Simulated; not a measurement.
**AlGaSiH (quartet): PBE, r2SCAN, PBE0, B3LYP, CAM-B3LYP over vertical spin and charge gaps and displaced geometries, cc-pVDZ**

How well do these functionals follow the top wave-function level for AlGaSiH (quartet) over vertical spin and charge gaps and displaced geometries?

The runs use an electronic-structure code, Gaussian basis; cc-pVDZ, all electrons in the functionals.

To be run: PBE, r2SCAN, PBE0, B3LYP, CAM-B3LYP, at charge 0, quartet; charge 0, doublet; charge 0, sextet; charge 1, triplet; charge 1, quintet; displaced geometry v1; displaced geometry v2 (not every functional at every point).

28 further runs of the same task are left out: 2 for a known fault of the program, 16 that didn't finish, 10 set aside as unsound or not needed. Runs told in other sessions of the task aren't counted.

### 1 What is computed

The geometry is a PBE0/def2-TZVP stationary point (not a proven minimum). No spin-orbit coupling is included. The filled d shell of Ga may be among the frozen orbitals whatever the setting's name suggests.

4 atoms, charge 0, spin multiplicity 4.

Atoms are counted from 1 here; the program's logs count them from 0.

Bond lengths: Ga1–Al2 2.642 Å, Ga1–H4 1.921 Å, Al2–Si3 2.391 Å, Al2–H4 1.811 Å. Angles: Al2–Ga1–H4 43.3°, Ga1–Al2–Si3 171.6°, Ga1–Al2–H4 46.7°, Si3–Al2–H4 125.0°, Ga1–H4–Al2 90.1°.

No dispersion term is added. B3LYP takes the VWN-RPA correlation.

The geometry shown and the zero of energy belong to the point charge 0, quartet. The yardstick, UCCSD(T), and other wave-function levels (R restricted, U unrestricted, valence and pair active spaces) come from earlier runs.

### 2 PBE, charge 0, quartet

in.yaml reads:

```yaml
crystal:
  periodic: [false, false, false]
  atoms:
    - {symbol: Ga, position_ang: [-0.000001, -0.279644, 2.283217]}
    - {symbol: Al, position_ang: [0.000001, -0.438476, -0.354113]}
    - {symbol: Si, position_ang: [-0.000002, -0.232433, -2.736259]}
    - {symbol: H, position_ang: [0.000003, 0.950553, 0.807155]}
basis:
  gaussian: {orbitals: cc-pVDZ}
magnetization: {spin_polarized: true, initial_magnetization: 3}
hamiltonian: {xc: {name: PBE}}
output: {orbitals: {seedname: orbitals}}
```

Started as:

```
$ dft run in.yaml --threads 1 --pin off --events-out ev --progress --plain --max-ram 2393MiB
```

The log of the run, cut to the lines that bear on the results:

```text
Functional definition: PBE
  name "PBE"
  cite "Perdew, Burke & Ernzerhof, Phys. Rev. Lett. 77, 3865 (1996) doi:10.1103/PhysRevLett.77.3865"
  parent pbe
[...]
733 factors; integrals over basis functions are off by at most 1.1e-3 eV
[...]
mean field -66849.23170695 eV, -2456.6639531937 hartree, gradient 3.2e-5 eV, S^2 3.753872; 8 other end points of the search recorded, 0 dependent functions left out
reference -66849.23174298 eV, -2456.6639545179 hartree; 31, 28 occupied and 37, 40 virtual orbitals, 733 factors
Total energy: -66849.23174298 eV, -2456.6639545179 hartree
```

Run time: 23 s. Hardware: 1 thread of Arm Neoverse N1, shared host.

From the report: ⟨S²⟩ of the determinant 3.754 (pure quartet: 3.75).

### 3 PBE, charge 0, doublet

in.yaml, as its differences from that of step 2:

```diff
@@ -9,3 +9,3 @@
   gaussian: {orbitals: cc-pVDZ}
-magnetization: {spin_polarized: true, initial_magnetization: 3}
+magnetization: {spin_polarized: true, initial_magnetization: 1}
 hamiltonian: {xc: {name: PBE}}
```

The command is unchanged.

The log of the run, cut to the lines that bear on the results:

```text
Functional definition: PBE
  name "PBE"
  cite "Perdew, Burke & Ernzerhof, Phys. Rev. Lett. 77, 3865 (1996) doi:10.1103/PhysRevLett.77.3865"
  parent pbe
[...]
733 factors; integrals over basis functions are off by at most 1.1e-3 eV
[...]
mean field -66849.23025896 eV, -2456.6638999809 hartree, gradient 3.3e-6 eV, S^2 1.453270; 15 other end points of the search recorded, 0 dependent functions left out
reference -66849.23029347 eV, -2456.6639012492 hartree; 30, 29 occupied and 38, 39 virtual orbitals, 733 factors
Total energy: -66849.23029347 eV, -2456.6639012492 hartree
```

Run time: 62 s. Hardware: 1 thread of Arm Neoverse N1, shared host.

From the report: ⟨S²⟩ of the determinant 1.453 (pure doublet: 0.75). The determinant of PBE (⟨S²⟩ 1.45) is far from a pure spin state, so its energy mixes those of several spin states; that is harmless only where they are near-degenerate.

From charge 0, quartet: +0.001 eV.

### 4 PBE, charge 0, sextet

in.yaml, as its differences from that of step 3:

```diff
@@ -9,3 +9,3 @@
   gaussian: {orbitals: cc-pVDZ}
-magnetization: {spin_polarized: true, initial_magnetization: 1}
+magnetization: {spin_polarized: true, initial_magnetization: 5}
 hamiltonian: {xc: {name: PBE}}
```

Same command.

The log of the run, cut to the lines that bear on the results:

```text
Functional definition: PBE
  name "PBE"
  cite "Perdew, Burke & Ernzerhof, Phys. Rev. Lett. 77, 3865 (1996) doi:10.1103/PhysRevLett.77.3865"
  parent pbe
[...]
733 factors; integrals over basis functions are off by at most 1.1e-3 eV
[...]
mean field -66847.29530344 eV, -2456.5927916773 hartree, gradient 7.7e-5 eV, S^2 8.752768; 6 other end points of the search recorded, 0 dependent functions left out
reference -66847.29534089 eV, -2456.5927930534 hartree; 32, 27 occupied and 36, 41 virtual orbitals, 733 factors
Total energy: -66847.29534089 eV, -2456.5927930534 hartree
```

Run time: 16 s. Hardware: 1 thread of Arm Neoverse N1, shared host.

From the report: ⟨S²⟩ of the determinant 8.753 (pure sextet: 8.75).

From charge 0, quartet: +1.936 eV.

### 5 PBE, charge 1, triplet

in.yaml, as its differences from that of step 4:

```diff
@@ -9,3 +9,4 @@
   gaussian: {orbitals: cc-pVDZ}
-magnetization: {spin_polarized: true, initial_magnetization: 5}
+total_charge: 1
+magnetization: {spin_polarized: true, initial_magnetization: 2}
 hamiltonian: {xc: {name: PBE}}
```

Same command.

The log of the run, cut to the lines that bear on the results:

```text
Functional definition: PBE
  name "PBE"
  cite "Perdew, Burke & Ernzerhof, Phys. Rev. Lett. 77, 3865 (1996) doi:10.1103/PhysRevLett.77.3865"
  parent pbe
[...]
733 factors; integrals over basis functions are off by at most 1.1e-3 eV
[...]
mean field -66842.46146108 eV, -2456.4151512472 hartree, gradient 8.9e-6 eV, S^2 2.015361; 11 other end points of the search recorded, 0 dependent functions left out
reference -66842.46149952 eV, -2456.4151526597 hartree; 30, 28 occupied and 38, 40 virtual orbitals, 733 factors
Total energy: -66842.46149952 eV, -2456.4151526597 hartree
```

Run time: 29 s. Hardware: 1 thread of Arm Neoverse N1, shared host.

From the report: ⟨S²⟩ of the determinant 2.015 (pure triplet: 2.00).

From charge 0, quartet: +6.770 eV.

### 6 PBE, charge 1, quintet

in.yaml, as its differences from that of step 5:

```diff
@@ -10,3 +10,3 @@
 total_charge: 1
-magnetization: {spin_polarized: true, initial_magnetization: 2}
+magnetization: {spin_polarized: true, initial_magnetization: 4}
 hamiltonian: {xc: {name: PBE}}
```

The command is unchanged.

The log of the run, cut to the lines that bear on the results:

```text
Functional definition: PBE
  name "PBE"
  cite "Perdew, Burke & Ernzerhof, Phys. Rev. Lett. 77, 3865 (1996) doi:10.1103/PhysRevLett.77.3865"
  parent pbe
[...]
733 factors; integrals over basis functions are off by at most 1.1e-3 eV
[...]
mean field -66841.15804218 eV, -2456.3672514859 hartree, gradient 1.4e-5 eV, S^2 6.002845; 6 other end points of the search recorded, 0 dependent functions left out
reference -66841.15808310 eV, -2456.3672529899 hartree; 31, 27 occupied and 37, 41 virtual orbitals, 733 factors
Total energy: -66841.15808310 eV, -2456.3672529899 hartree
```

Wall time 20 s (1 thread of Arm Neoverse N1, shared host).

From the report: ⟨S²⟩ of the determinant 6.003 (pure quintet: 6.00).

From charge 0, quartet: +8.074 eV.

### 7 PBE, displaced geometry v1

in.yaml reads:

```yaml
crystal:
  periodic: [false, false, false]
  atoms:
    - {symbol: Ga, position_ang: [0.002336, -0.281489, 2.305438]}
    - {symbol: Al, position_ang: [0.001505, -0.456463, -0.343045]}
    - {symbol: Si, position_ang: [0.049466, -0.191110, -2.767804]}
    - {symbol: H, position_ang: [-0.053306, 0.929062, 0.805412]}
basis:
  gaussian: {orbitals: cc-pVDZ}
magnetization: {spin_polarized: true, initial_magnetization: 3}
hamiltonian: {xc: {name: PBE}}
output: {orbitals: {seedname: orbitals}}
```

Same command.

The log of the run, cut to the lines that bear on the results:

```text
Functional definition: PBE
  name "PBE"
  cite "Perdew, Burke & Ernzerhof, Phys. Rev. Lett. 77, 3865 (1996) doi:10.1103/PhysRevLett.77.3865"
  parent pbe
[...]
733 factors; integrals over basis functions are off by at most 1.1e-3 eV
[...]
mean field -66849.23658568 eV, -2456.6641324836 hartree, gradient 2.1e-5 eV, S^2 3.754077; 5 other end points of the search recorded, 0 dependent functions left out
reference -66849.23662195 eV, -2456.6641338167 hartree; 31, 28 occupied and 37, 40 virtual orbitals, 733 factors
Total energy: -66849.23662195 eV, -2456.6641338167 hartree
```

It took 9.5 s on 1 thread of Arm Neoverse N1, shared host.

From the report: ⟨S²⟩ of the determinant 3.754 (pure quartet: 3.75).

From charge 0, quartet: -0.005 eV.

### 8 PBE, displaced geometry v2

in.yaml reads:

```yaml
crystal:
  periodic: [false, false, false]
  atoms:
    - {symbol: Ga, position_ang: [0.064567, -0.255895, 2.274058]}
    - {symbol: Al, position_ang: [-0.100305, -0.406353, -0.351678]}
    - {symbol: Si, position_ang: [-0.023688, -0.232734, -2.742004]}
    - {symbol: H, position_ang: [0.059426, 0.894982, 0.819624]}
basis:
  gaussian: {orbitals: cc-pVDZ}
magnetization: {spin_polarized: true, initial_magnetization: 3}
hamiltonian: {xc: {name: PBE}}
output: {orbitals: {seedname: orbitals}}
```

Launched as before.

The log of the run, cut to the lines that bear on the results:

```text
Functional definition: PBE
  name "PBE"
  cite "Perdew, Burke & Ernzerhof, Phys. Rev. Lett. 77, 3865 (1996) doi:10.1103/PhysRevLett.77.3865"
  parent pbe
[...]
733 factors; integrals over basis functions are off by at most 1.1e-3 eV
[...]
mean field -66849.20035600 eV, -2456.6628010676 hartree, gradient 2.8e-5 eV, S^2 3.753904; 6 other end points of the search recorded, 0 dependent functions left out
reference -66849.20039216 eV, -2456.6628023964 hartree; 31, 28 occupied and 37, 40 virtual orbitals, 733 factors
Total energy: -66849.20039216 eV, -2456.6628023964 hartree
```

It took 11 s on 1 thread of Arm Neoverse N1, shared host.

From the report: ⟨S²⟩ of the determinant 3.754 (pure quartet: 3.75).

From charge 0, quartet: +0.031 eV.

### 9 r2SCAN, charge 0, quartet

in.yaml reads:

```yaml
crystal:
  periodic: [false, false, false]
  atoms:
    - {symbol: Ga, position_ang: [-0.000001, -0.279644, 2.283217]}
    - {symbol: Al, position_ang: [0.000001, -0.438476, -0.354113]}
    - {symbol: Si, position_ang: [-0.000002, -0.232433, -2.736259]}
    - {symbol: H, position_ang: [0.000003, 0.950553, 0.807155]}
basis:
  gaussian: {orbitals: cc-pVDZ}
magnetization: {spin_polarized: true, initial_magnetization: 3}
hamiltonian: {xc: {name: r2SCAN}}
output: {forces: true}
```

Launched as before.

The log of the run:

```text
Functional definition: r2SCAN
  name "r2SCAN"
  cite "Furness, Kaplan, Ning, Perdew & Sun, J. Phys. Chem. Lett. 11, 8208 (2020) doi:10.1021/acs.jpclett.0c02405"
  cite "Furness, Kaplan, Ning, Perdew & Sun, J. Phys. Chem. Lett. 11, 9248 (2020) doi:10.1021/acs.jpclett.0c03077"
  parent r2scan
  parameter k0 = 0.174
  parameter k1 = 0.065
  parameter a1 = 4.9479
  exchange = r2scan_x(k0 = k0, k1 = k1, a1 = a1)
  correlation = r2scan_c
733 factors; integrals over basis functions are off by at most 1.1e-3 eV
mean field evaluation 1: about -66861.7434 eV, gradient 9.9e0 eV
mean field evaluation 2: about -66850.9258 eV, gradient 2.8e1 eV
mean field evaluation 4: about -66862.6755 eV, gradient 3.1e0 eV
mean field evaluation 8: about -66862.7924 eV, gradient 3.4e-1 eV
mean field evaluation 16: about -66862.7943 eV, gradient 7.5e-4 eV
mean field evaluation 32: about -66862.0366 eV, gradient 1.6e-5 eV
mean field evaluation 64: about -66861.5403 eV, gradient 2.0e0 eV
mean field -66862.79430996 eV, -2457.1623696612 hartree, gradient 3.6e-5 eV, S^2 3.761575; 7 other end points of the search recorded, 0 dependent functions left out
the calculation of the forces begins
reference -66862.79432425 eV, -2457.1623701864 hartree; 31, 28 occupied and 37, 40 virtual orbitals, 733 factors
Total energy: -66862.79432425 eV, -2457.1623701864 hartree
Atom 0 at    -0.000001    -0.279644     2.283217 Å, force     0.000000     0.014863    -0.031150 eV/Å
Atom 1 at     0.000001    -0.438476    -0.354113 Å, force    -0.000000    -0.039366     0.133003 eV/Å
Atom 2 at    -0.000002    -0.232433    -2.736259 Å, force     0.000000     0.014781    -0.136689 eV/Å
Atom 3 at     0.000003     0.950553     0.807155 Å, force     0.000000     0.009721     0.034835 eV/Å
Dipole moment:     0.000000    -0.006580     0.558613 e Å
```

It took 51 s on 1 thread of Arm Neoverse N1, shared host.

From the report: ⟨S²⟩ of the determinant 3.762 (pure quartet: 3.75).

### 10 r2SCAN, charge 0, doublet

in.yaml, as its differences from that of step 9:

```diff
@@ -9,3 +9,3 @@
   gaussian: {orbitals: cc-pVDZ}
-magnetization: {spin_polarized: true, initial_magnetization: 3}
+magnetization: {spin_polarized: true, initial_magnetization: 1}
 hamiltonian: {xc: {name: r2SCAN}}
```

Same command.

The log of the run:

```text
Functional definition: r2SCAN
  name "r2SCAN"
  cite "Furness, Kaplan, Ning, Perdew & Sun, J. Phys. Chem. Lett. 11, 8208 (2020) doi:10.1021/acs.jpclett.0c02405"
  cite "Furness, Kaplan, Ning, Perdew & Sun, J. Phys. Chem. Lett. 11, 9248 (2020) doi:10.1021/acs.jpclett.0c03077"
  parent r2scan
  parameter k0 = 0.174
  parameter k1 = 0.065
  parameter a1 = 4.9479
  exchange = r2scan_x(k0 = k0, k1 = k1, a1 = a1)
  correlation = r2scan_c
733 factors; integrals over basis functions are off by at most 1.1e-3 eV
mean field evaluation 1: about -66861.7738 eV, gradient 8.5e0 eV
mean field evaluation 2: about -66857.7417 eV, gradient 1.9e1 eV
mean field evaluation 4: about -66862.3152 eV, gradient 3.6e0 eV
mean field evaluation 8: about -66862.4649 eV, gradient 2.0e0 eV
mean field evaluation 16: about -66862.8004 eV, gradient 1.6e-5 eV
mean field evaluation 32: about -66862.7944 eV, gradient 6.5e-1 eV
mean field evaluation 64: about -66862.4012 eV, gradient 1.3e-2 eV
mean field evaluation 96: about -66862.0007 eV, gradient 3.6e0 eV
mean field evaluation 128: about -66862.3786 eV, gradient 3.7e-5 eV
mean field evaluation 160: about -66862.7940 eV, gradient 2.4e-1 eV
mean field evaluation 192: about -66862.7740 eV, gradient 1.3e0 eV
mean field evaluation 224: about -66862.4869 eV, gradient 9.4e-1 eV
mean field -66862.80035339 eV, -2457.1625917534 hartree, gradient 2.4e-6 eV, S^2 1.599563; 17 other end points of the search recorded, 0 dependent functions left out
the calculation of the forces begins
reference -66862.80036754 eV, -2457.1625922732 hartree; 30, 29 occupied and 38, 39 virtual orbitals, 733 factors
Total energy: -66862.80036754 eV, -2457.1625922732 hartree
Atom 0 at    -0.000001    -0.279644     2.283217 Å, force    -0.000000    -0.080789     0.235642 eV/Å
Atom 1 at     0.000001    -0.438476    -0.354113 Å, force     0.000001     0.297679    -0.005553 eV/Å
Atom 2 at    -0.000002    -0.232433    -2.736259 Å, force    -0.000000    -0.051378     0.000600 eV/Å
Atom 3 at     0.000003     0.950553     0.807155 Å, force    -0.000000    -0.165512    -0.230689 eV/Å
Dipole moment:     0.000000     0.039548     0.497487 e Å
```

It took 2.9 min on 1 thread of Arm Neoverse N1, shared host.

From the report: ⟨S²⟩ of the determinant 1.600 (pure doublet: 0.75). The determinant of r2SCAN (⟨S²⟩ 1.60) is far from a pure spin state, so its energy mixes those of several spin states; that is harmless only where they are near-degenerate.

From charge 0, quartet: -0.006 eV.

### 11 r2SCAN, charge 0, sextet

in.yaml, as its differences from that of step 10:

```diff
@@ -9,4 +9,3 @@
   gaussian: {orbitals: cc-pVDZ}
-magnetization: {spin_polarized: true, initial_magnetization: 1}
+magnetization: {spin_polarized: true, initial_magnetization: 5}
 hamiltonian: {xc: {name: r2SCAN}}
-output: {forces: true}
```

The command is unchanged.

The log of the run, cut to the lines that bear on the results:

```text
Functional definition: r2SCAN
  name "r2SCAN"
  cite "Furness, Kaplan, Ning, Perdew & Sun, J. Phys. Chem. Lett. 11, 8208 (2020) doi:10.1021/acs.jpclett.0c02405"
  cite "Furness, Kaplan, Ning, Perdew & Sun, J. Phys. Chem. Lett. 11, 9248 (2020) doi:10.1021/acs.jpclett.0c03077"
  parent r2scan
[...]
733 factors; integrals over basis functions are off by at most 1.1e-3 eV
[...]
mean field -66861.11027683 eV, -2457.1004825854 hartree, gradient 4.0e-5 eV, S^2 8.758349; 3 other end points of the search recorded, 0 dependent functions left out
reference -66861.11029136 eV, -2457.1004831193 hartree; 32, 27 occupied and 36, 41 virtual orbitals, 733 factors
Total energy: -66861.11029136 eV, -2457.1004831193 hartree
```

Wall time 26 s (1 thread of Arm Neoverse N1, shared host).

From the report: ⟨S²⟩ of the determinant 8.758 (pure sextet: 8.75).

From charge 0, quartet: +1.684 eV.

### 12 r2SCAN, charge 1, triplet

in.yaml, as its differences from that of step 11:

```diff
@@ -9,3 +9,5 @@
   gaussian: {orbitals: cc-pVDZ}
-magnetization: {spin_polarized: true, initial_magnetization: 5}
+total_charge: 1
+magnetization: {spin_polarized: true, initial_magnetization: 2}
 hamiltonian: {xc: {name: r2SCAN}}
+output: {forces: true}
```

Launched as before.

The log of the run:

```text
Functional definition: r2SCAN
  name "r2SCAN"
  cite "Furness, Kaplan, Ning, Perdew & Sun, J. Phys. Chem. Lett. 11, 8208 (2020) doi:10.1021/acs.jpclett.0c02405"
  cite "Furness, Kaplan, Ning, Perdew & Sun, J. Phys. Chem. Lett. 11, 9248 (2020) doi:10.1021/acs.jpclett.0c03077"
  parent r2scan
  parameter k0 = 0.174
  parameter k1 = 0.065
  parameter a1 = 4.9479
  exchange = r2scan_x(k0 = k0, k1 = k1, a1 = a1)
  correlation = r2scan_c
733 factors; integrals over basis functions are off by at most 1.1e-3 eV
mean field evaluation 1: about -66853.9451 eV, gradient 1.2e1 eV
mean field evaluation 2: about -66842.3175 eV, gradient 3.2e1 eV
mean field evaluation 4: about -66855.2642 eV, gradient 6.5e0 eV
mean field evaluation 8: about -66855.8717 eV, gradient 2.1e-1 eV
mean field evaluation 16: about -66855.8732 eV, gradient 5.2e-3 eV
mean field evaluation 32: about -66855.8516 eV, gradient 6.8e-1 eV
mean field -66855.87323097 eV, -2456.9080246997 hartree, gradient 3.0e-5 eV, S^2 2.112207; 6 other end points of the search recorded, 0 dependent functions left out
the calculation of the forces begins
reference -66855.87324601 eV, -2456.9080252524 hartree; 30, 28 occupied and 38, 40 virtual orbitals, 733 factors
Total energy: -66855.87324601 eV, -2456.9080252524 hartree
Atom 0 at    -0.000001    -0.279644     2.283217 Å, force    -0.000000    -0.281675     0.968852 eV/Å
Atom 1 at     0.000001    -0.438476    -0.354113 Å, force     0.000002     0.641656     0.327267 eV/Å
Atom 2 at    -0.000002    -0.232433    -2.736259 Å, force    -0.000000    -0.023110    -0.479672 eV/Å
Atom 3 at     0.000003     0.950553     0.807155 Å, force    -0.000001    -0.336871    -0.816447 eV/Å
Dipole moment:     0.000000     0.037954    -0.397051 e Å
```

Run time: 49 s. Hardware: 1 thread of Arm Neoverse N1, shared host.

From the report: ⟨S²⟩ of the determinant 2.112 (pure triplet: 2.00).

From charge 0, quartet: +6.921 eV.

### 13 r2SCAN, charge 1, quintet

in.yaml, as its differences from that of step 12:

```diff
@@ -10,4 +10,3 @@
 total_charge: 1
-magnetization: {spin_polarized: true, initial_magnetization: 2}
+magnetization: {spin_polarized: true, initial_magnetization: 4}
 hamiltonian: {xc: {name: r2SCAN}}
-output: {forces: true}
```

The command is unchanged.

The log of the run, cut to the lines that bear on the results:

```text
Functional definition: r2SCAN
  name "r2SCAN"
  cite "Furness, Kaplan, Ning, Perdew & Sun, J. Phys. Chem. Lett. 11, 8208 (2020) doi:10.1021/acs.jpclett.0c02405"
  cite "Furness, Kaplan, Ning, Perdew & Sun, J. Phys. Chem. Lett. 11, 9248 (2020) doi:10.1021/acs.jpclett.0c03077"
  parent r2scan
[...]
733 factors; integrals over basis functions are off by at most 1.1e-3 eV
[...]
mean field -66854.81975658 eV, -2456.8693102300 hartree, gradient 1.9e-5 eV, S^2 6.009286; 5 other end points of the search recorded, 0 dependent functions left out
reference -66854.81977206 eV, -2456.8693107986 hartree; 31, 27 occupied and 37, 41 virtual orbitals, 733 factors
Total energy: -66854.81977206 eV, -2456.8693107986 hartree
```

It took 43 s on 1 thread of Arm Neoverse N1, shared host.

From the report: ⟨S²⟩ of the determinant 6.009 (pure quintet: 6.00).

From charge 0, quartet: +7.975 eV.

[end of part 1 of 3]
